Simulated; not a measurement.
# AlBO3: a line through an energy map, part 2 of 2

One line of a two-coordinate grid on AlBO₃ (R-3c, No. 167; 10 atoms in the cell): c/a of the conventional cell is varied, at volume per atom = 7.504 Å³.

DFT PBE, scalar-relativistic, plane waves, PAW. Earlier steps stand in the parts before.

### 6 Point (7.504 Å³, 2.821)

input.yaml

```yaml
crystal:
  lattice:
    - [2.2582987675, 1.3038294013, 4.2475588753]
    - [-2.2582987675, 1.3038294013, 4.2475588753]
    - [0.0, -2.6076588028, 4.2475588752]
  atoms:
    - { symbol: Al, position: [0.5, 0.5, 0.5] }
    - { symbol: Al, position: [0.0, 0.0, 0.0] }
    - { symbol: B, position: [0.75, 0.75, 0.75] }
    - { symbol: B, position: [0.25, 0.25, 0.25] }
    - { symbol: O, position: [0.4422870124, 0.0577129876, 0.75] }
    - { symbol: O, position: [0.75, 0.4422870124, 0.0577129876] }
    - { symbol: O, position: [0.0577129876, 0.75, 0.4422870124] }
    - { symbol: O, position: [0.5577129876, 0.9422870124, 0.25] }
    - { symbol: O, position: [0.25, 0.5577129876, 0.9422870124] }
    - { symbol: O, position: [0.9422870124, 0.25, 0.5577129876] }
basis:
  ecutwfc: 520.0
kpoints:
  mp_grid: { grid: [9, 9, 9] }
hamiltonian:
  xc: pbe
scf:
  occupations: { method: gaussian, width: 0.05 }
output:
  forces: true
  stress: true
  eigenvalues: true
```

Started as:

```sh
> dft run input.yaml --threads 2 --pin off --max-ram 4096MiB --backend cpu --events-out ev --progress --plain --runs-dir out
```

Standard output, shortened:

```text
Warning: RAYON_NUM_THREADS=2 ignored (pool sized by the plan → 2); use --threads N
[...]
Pseudopotentials: kind: paw
Pseudopotential: Al, paw, valence charge 3, recommended cutoff 420 eV (normal), Al.paw
Pseudopotential: B, paw, valence charge 3, recommended cutoff 420 eV (normal), B.paw
Pseudopotential: O, paw, valence charge 6, recommended cutoff 420 eV (normal), O.paw
Functional definition: PBE
[...]
Crystal: 10 atoms, lattice volume = 75.040 Å³
[...]
  atom   5  O      0.44883815     0.00000000     0.00000000
  atom   6  O     -0.22441907     0.38870524     0.00000000
  atom   7  O     -0.22441907    -0.38870524    -0.00000000
  atom   8  O     -0.44883815     0.00000000    -0.00000000
[...]
--- Stress (GPa, compression-positive) ---
        5.764027      -0.000000      -0.000000
       -0.000000       5.764027      -0.000000
       -0.000000      -0.000000      32.454362
  P = ⅓ Tr σ = 14.6608 GPa (146.608 kbar)
--- Band table (eV; the first three rows and the last of 85) ---
[...]
```

Wall time 7 s (2 threads of Arm Neoverse V2, shared host); peak memory 0.51 GiB.

Energy on the map's scale: 65 meV/atom.

### 7 Grid point (7.504 Å³, 2.953)

Changes to input.yaml since step 6:

```diff
@@ -2,5 +2,5 @@
   lattice:
-    - [2.2582987675, 1.3038294013, 4.2475588753]
-    - [-2.2582987675, 1.3038294013, 4.2475588753]
-    - [0.0, -2.6076588028, 4.2475588752]
+    - [2.224314956, 1.2842088385, 4.3783415594]
+    - [-2.224314956, 1.2842088385, 4.3783415594]
+    - [0.0, -2.5684176773, 4.3783415593]
   atoms:
```

Started as:

```sh
> dft run input.yaml --threads 2 --pin off --max-ram 4096MiB --backend cpu --events-out ev --progress --plain --runs-dir out
```

Standard output, shortened:

```text
[...]
SCF converged after 6 iterations
Free energy (F): -4803.073383 eV
[...]
E sigma→0 (E₀):  -4803.073383 eV
Fermi energy:    11.103458 eV
[...]
--- Forces (eV/Å), atoms counted from 1 ---
  atom   1  Al    -0.00000000     0.00000000    -0.00000000
  atom   2  Al     0.00000000    -0.00000000    -0.00000000
  atom   3  B      0.00000000     0.00000000     0.00000000
[...]
  atom   5  O     -0.28052712     0.00000000     0.00000000
  atom   6  O      0.14026356    -0.24294362    -0.00000000
  atom   7  O      0.14026356     0.24294362     0.00000000
  atom   8  O      0.28052712     0.00000000     0.00000000
[...]
--- Stress (GPa, compression-positive) ---
       16.692282       0.000000      -0.000000
        0.000000      16.692282      -0.000000
        0.000000      -0.000000      23.676296
  P = ⅓ Tr σ = 19.0203 GPa (190.203 kbar)
--- Band table (eV; the first three rows and the last of 85) ---
[...]
```

Wall time 7.3 s (2 threads of Arm Neoverse V2, shared host); peak memory 0.51 GiB.

That is 41 meV/atom from the zero.

### 8 Grid point (7.504 Å³, 3.090)

Changes to input.yaml since step 7:

```diff
@@ -2,5 +2,5 @@
   lattice:
-    - [2.224314956, 1.2842088385, 4.3783415594]
-    - [-2.224314956, 1.2842088385, 4.3783415594]
-    - [0.0, -2.5684176773, 4.3783415593]
+    - [2.1908293856, 1.2648759354, 4.5132052783]
+    - [-2.1908293856, 1.2648759354, 4.5132052783]
+    - [0.0, -2.5297518711, 4.5132052782]
   atoms:
```

Started as:

```sh
> dft run input.yaml --threads 2 --pin off --max-ram 4096MiB --backend cpu --events-out ev --progress --plain --runs-dir out
```

Standard output, shortened:

```text
[...]
SCF converged after 6 iterations
Free energy (F): -4803.025974 eV
[...]
E sigma→0 (E₀):  -4803.025974 eV
Fermi energy:    11.123653 eV
[...]
--- Forces (eV/Å), atoms counted from 1 ---
  atom   1  Al     0.00000000     0.00000000    -0.00000000
  atom   2  Al     0.00000000     0.00000000     0.00000000
  atom   3  B      0.00000000     0.00000000     0.00000000
[...]
  atom   5  O     -1.11946923     0.00000000     0.00000000
  atom   6  O      0.55973461    -0.96948879    -0.00000000
  atom   7  O      0.55973461     0.96948879     0.00000000
  atom   8  O      1.11946923    -0.00000000    -0.00000000
[...]
--- Stress (GPa, compression-positive) ---
       28.648332      -0.000000      -0.000000
       -0.000000      28.648332       0.000000
       -0.000000       0.000000      14.810989
  P = ⅓ Tr σ = 24.0359 GPa (240.359 kbar)
--- Band table (eV; the first three rows and the last of 85) ---
[...]
```

It took 7 s on 2 threads of Arm Neoverse V2, shared host; peak memory 0.51 GiB.

That is 46 meV/atom from the zero.

### 9 The run at (7.504 Å³, 3.234)

Changes to input.yaml since step 8:

```diff
@@ -2,5 +2,5 @@
   lattice:
-    - [2.1908293856, 1.2648759354, 4.5132052783]
-    - [-2.1908293856, 1.2648759354, 4.5132052783]
-    - [0.0, -2.5297518711, 4.5132052782]
+    - [2.1578551658, 1.2458382608, 4.6521918804]
+    - [-2.1578551658, 1.2458382608, 4.6521918804]
+    - [0.0, -2.4916765217, 4.6521918804]
   atoms:
```

Started as:

```sh
> dft run input.yaml --threads 2 --pin off --max-ram 4096MiB --backend cpu --events-out ev --progress --plain --runs-dir out
```

Standard output, shortened:

```text
Warning: RAYON_NUM_THREADS=2 ignored (pool sized by the plan → 2); use --threads N
[...]
Pseudopotentials: kind: paw
Pseudopotential: Al, paw, valence charge 3, recommended cutoff 420 eV (normal), Al.paw
Pseudopotential: B, paw, valence charge 3, recommended cutoff 420 eV (normal), B.paw
Pseudopotential: O, paw, valence charge 6, recommended cutoff 420 eV (normal), O.paw
Functional definition: PBE
[...]
Crystal: 10 atoms, lattice volume = 75.040 Å³
[...]
  atom   5  O     -2.07144637     0.00000000     0.00000000
  atom   6  O      1.03572319    -1.79392518    -0.00000000
  atom   7  O      1.03572319     1.79392518     0.00000000
  atom   8  O      2.07144637    -0.00000000    -0.00000000
[...]
--- Stress (GPa, compression-positive) ---
       41.631867      -0.000000      -0.000000
       -0.000000      41.631867       0.000000
       -0.000000       0.000000       5.890511
  P = ⅓ Tr σ = 29.7181 GPa (297.181 kbar)
--- Band table (eV; the first three rows and the last of 85) ---
[...]
```

Run time: 7.2 s. Hardware: 2 threads of Arm Neoverse V2, shared host; peak memory 0.51 GiB.

That is 81 meV/atom from the zero.

### 10 A run with other settings

Changes to input.yaml since step 9:

```diff
@@ -24,5 +24,7 @@
   occupations: { method: gaussian, width: 0.05 }
+  max_iter: 60
 output:
   forces: true
+  eigenvalues: true
   stress: true
-  eigenvalues: true
+total_charge: 4
```

Started as:

```sh
> dft run input.yaml --threads 2 --pin off --max-ram 4096MiB --backend cpu --events-out ev --progress --plain --runs-dir out
```

Standard output, shortened:

```text
Warning: RAYON_NUM_THREADS=2 ignored (pool sized by the plan → 2); use --threads N
[...]
Pseudopotentials: kind: paw
Pseudopotential: Al, paw, valence charge 3, recommended cutoff 420 eV (normal), Al.paw
Pseudopotential: B, paw, valence charge 3, recommended cutoff 420 eV (normal), B.paw
Pseudopotential: O, paw, valence charge 6, recommended cutoff 420 eV (normal), O.paw
Functional definition: PBE
[...]
Crystal: 10 atoms, lattice volume = 75.040 Å³
[...]
  atom   5  O     -2.73004421    -0.00000000     0.00000000
  atom   6  O      1.36502211    -2.36428764    -0.00000000
  atom   7  O      1.36502211     2.36428764     0.00000000
  atom   8  O      2.73004421     0.00000000    -0.00000000
[...]
--- Stress (GPa, compression-positive) ---
       86.959074      -0.000000       0.000000
       -0.000000      86.959074       0.000000
        0.000000       0.000000      51.026834
  P = ⅓ Tr σ = 74.9817 GPa (749.817 kbar)
--- Band table (eV; the first three rows and the last of 85) ---
[...]
```

Wall time 8.7 s (2 threads of Arm Neoverse V2, shared host); peak memory 0.5 GiB.

### 11 Can this result be trusted?

The program finished normally. It gives a pressure of 75 GPa, far from the sound run.

The suspect setting: total_charge is 4. With this charge the calculation describes a differently charged system.

To undo it: delete total_charge (the default then holds).

| run | ending | energy change | pressure (GPa) | gap (eV) | force (eV/Å) | cycles | time |
| --- | --- | --- | --- | --- | --- | --- | --- |
| step 9 | converged | - | 29.7 | 6.31 | 2.07 | 6 | 7.2 s |
| altered | converged | not comparable | 75.0 | 0.00 | 2.73 | 8 | 8.7 s |

A change of charge puts the total energy on another scale; the pressure goes from 29.7 to 75.0 GPa, the Fermi level moves into a band, so no gap parts filled from empty levels (it was 6.31 eV) and the largest force goes from 2.07 to 2.73 eV/Å. A charged periodic cell is neutralised by a uniform background, so its energy and pressure also depend on the cell's size.

### 12 Grid point (7.504 Å³, 3.384)

Changes to input.yaml since step 9:

```diff
@@ -2,5 +2,5 @@
   lattice:
-    - [2.1578551658, 1.2458382608, 4.6521918804]
-    - [-2.1578551658, 1.2458382608, 4.6521918804]
-    - [0.0, -2.4916765217, 4.6521918804]
+    - [2.1253832731, 1.2270906048, 4.7954314331]
+    - [-2.1253832731, 1.2270906048, 4.7954314331]
+    - [0.0, -2.4541812098, 4.7954314331]
   atoms:
```

Started as:

```sh
> dft run input.yaml --threads 2 --pin off --max-ram 4096MiB --backend cpu --events-out ev --progress --plain --runs-dir out
```

Standard output, shortened:

```text
Warning: RAYON_NUM_THREADS=2 ignored (pool sized by the plan → 2); use --threads N
[...]
Pseudopotentials: kind: paw
Pseudopotential: Al, paw, valence charge 3, recommended cutoff 420 eV (normal), Al.paw
Pseudopotential: B, paw, valence charge 3, recommended cutoff 420 eV (normal), B.paw
Pseudopotential: O, paw, valence charge 6, recommended cutoff 420 eV (normal), O.paw
Functional definition: PBE
[...]
Crystal: 10 atoms, lattice volume = 75.040 Å³
[...]
  atom   5  O     -3.14075204     0.00000000     0.00000000
  atom   6  O      1.57037602    -2.71997105    -0.00000000
  atom   7  O      1.57037602     2.71997105     0.00000000
  atom   8  O      3.14075204    -0.00000000    -0.00000000
[...]
--- Stress (GPa, compression-positive) ---
       55.670625      -0.000000      -0.000000
       -0.000000      55.670625       0.000000
       -0.000000       0.000000      -3.090148
  P = ⅓ Tr σ = 36.0837 GPa (360.837 kbar)
--- Band table (eV; the first three rows and the last of 85) ---
[...]
```

Wall time 6.8 s (2 threads of Arm Neoverse V2, shared host); peak memory 0.53 GiB.

Energy on the map's scale: 148 meV/atom.

### 13 The run at (7.504 Å³, 3.542)

Changes to input.yaml since step 12:

```diff
@@ -2,5 +2,5 @@
   lattice:
-    - [2.1253832731, 1.2270906048, 4.7954314331]
-    - [-2.1253832731, 1.2270906048, 4.7954314331]
-    - [0.0, -2.4541812098, 4.7954314331]
+    - [2.0933811129, 1.208614149, 4.9431706013]
+    - [-2.0933811129, 1.208614149, 4.9431706013]
+    - [0.0, -2.4172282982, 4.9431706012]
   atoms:
@@ -28 +28,5 @@
   eigenvalues: true
+  write_density: true
+  write_potential: true
+  elf: true
+  volumetric_format: npy
```

Started as:

```sh
> dft run input.yaml --threads 2 --pin off --max-ram 4096MiB --backend cpu --events-out ev --progress --plain --runs-dir out
```

Standard output, shortened:

```text
[...]
SCF converged after 6 iterations
Free energy (F): -4800.999580 eV
[...]
E sigma→0 (E₀):  -4800.999580 eV
Fermi energy:    11.222810 eV
[...]
--- Forces (eV/Å), atoms counted from 1 ---
  atom   1  Al    -0.00000000    -0.00000000     0.00000000
  atom   2  Al     0.00000000     0.00000000     0.00000000
  atom   3  B      0.00000000     0.00000000     0.00000000
[...]
  atom   5  O     -4.33295335     0.00000000     0.00000000
  atom   6  O      2.16647668    -3.75244768    -0.00000000
  atom   7  O      2.16647668     3.75244768     0.00000000
  atom   8  O      4.33295335     0.00000000     0.00000000
[...]
--- Stress (GPa, compression-positive) ---
       70.825190       0.000000       0.000000
        0.000000      70.825190       0.000000
        0.000000       0.000000     -12.162548
  P = ⅓ Tr σ = 43.1626 GPa (431.626 kbar)
--- Band table (eV; the first three rows and the last of 85) ---
[...]
```

Wall time 9.4 s (2 threads of Arm Neoverse V2, shared host); peak memory 0.54 GiB.

On the map this point reads 248 meV/atom.

### 14 Point (7.504 Å³, 3.707)

Changes to input.yaml since step 13:

```diff
@@ -2,5 +2,5 @@
   lattice:
-    - [2.0933811129, 1.208614149, 4.9431706013]
-    - [-2.0933811129, 1.208614149, 4.9431706013]
-    - [0.0, -2.4172282982, 4.9431706012]
+    - [2.0618865659, 1.1904307638, 5.0953340817]
+    - [-2.0618865659, 1.1904307638, 5.0953340817]
+    - [0.0, -2.3808615278, 5.0953340816]
   atoms:
@@ -28,5 +28 @@
   eigenvalues: true
-  write_density: true
-  write_potential: true
-  elf: true
-  volumetric_format: npy
```

Started as:

```sh
> dft run input.yaml --threads 2 --pin off --max-ram 4096MiB --backend cpu --events-out ev --progress --plain --runs-dir out
```

Standard output, shortened:

```text
[...]
SCF converged after 6 iterations
Free energy (F): -4799.641713 eV
[...]
E sigma→0 (E₀):  -4799.641713 eV
Fermi energy:    11.080577 eV
[...]
--- Forces (eV/Å), atoms counted from 1 ---
  atom   1  Al     0.00000000    -0.00000000     0.00000000
  atom   2  Al    -0.00000000     0.00000000     0.00000000
  atom   3  B      0.00000000     0.00000000    -0.00000000
[...]
  atom   5  O     -5.65136991    -0.00000000     0.00000000
  atom   6  O      2.82568495    -4.89422990    -0.00000000
  atom   7  O      2.82568495     4.89422990     0.00000000
  atom   8  O      5.65136991     0.00000000     0.00000000
[...]
--- Stress (GPa, compression-positive) ---
       87.139781       0.000000       0.000000
        0.000000      87.139781       0.000000
        0.000000       0.000000     -21.345699
  P = ⅓ Tr σ = 50.9780 GPa (509.780 kbar)
--- Band table (eV; the first three rows and the last of 85) ---
[...]
```

Wall time 6.9 s (2 threads of Arm Neoverse V2, shared host); peak memory 0.53 GiB.

Energy on the map's scale: 384 meV/atom.

### 15 The line in numbers

The summary covers parts 1 to 2.

| c/a of the conventional cell | step | energy (meV/atom) | slope (meV/atom per unit) | pressure (GPa) | band gap on the k-mesh (eV) | largest force on an atom (eV/Å) |
| --- | --- | --- | --- | --- | --- | --- |
| 2.576 | 3 | 193 | −756 | 7.8 | 5.11 | 1.59 |
| 2.696 | 5 | 116 | −524 | 10.9 | 5.53 | 1.07 |
| 2.821 | 6 | 65 | −295 | 14.7 | 5.80 | 0.45 |
| 2.953 | 7 | 41 | −74 | 19.0 | 6.02 | 0.28 |
| 3.090 | 8 | 46 | 140 | 24.0 | 6.20 | 1.12 |
| 3.234 | 9 | 81 | 345 | 29.7 | 6.31 | 2.07 |
| 3.384 | 12 | 148 | 542 | 36.1 | 6.34 | 3.14 |
| 3.542 | 13 | 248 | 732 | 43.2 | 6.23 | 4.33 |
| 3.707 | 14 | 384 | 914 | 51.0 | 5.70 | 5.65 |

Energies count from the relaxed crystal. Slopes come from the forces (and the stress, where the cell changes), not from differences of energies.

```
                                                                                                          run                                                 outcome
step 4, run with dispersion d3bj, occupations.method tetrahedron_uncorrected, width left out (against step 3)  -191.3 meV/atom; the pressure goes from 7.8 to 3.9 GPa
                                                            step 10, run with total_charge 4 (against step 9)             converged, 8 SCF cycles; not a sound result
```

In words: Along the line the energy is lowest at 2.953, 41 meV/atom from the zero. Energies and slopes round the minimum, fitted together, put the minimum at 2.9987, with a curvature of about 1600 meV/atom per (unit)². The highest point computed, at 3.707, lies 343 meV/atom above the lowest. This is one cut through a surface in two coordinates; the map's lowest point lies off it. With the other coordinates free, the energies away from the reference would be the same or lower.

The gaps are Kohn-Sham values of a semilocal functional, not quasiparticle or optical gaps. Such gaps usually fall short of the measured ones.
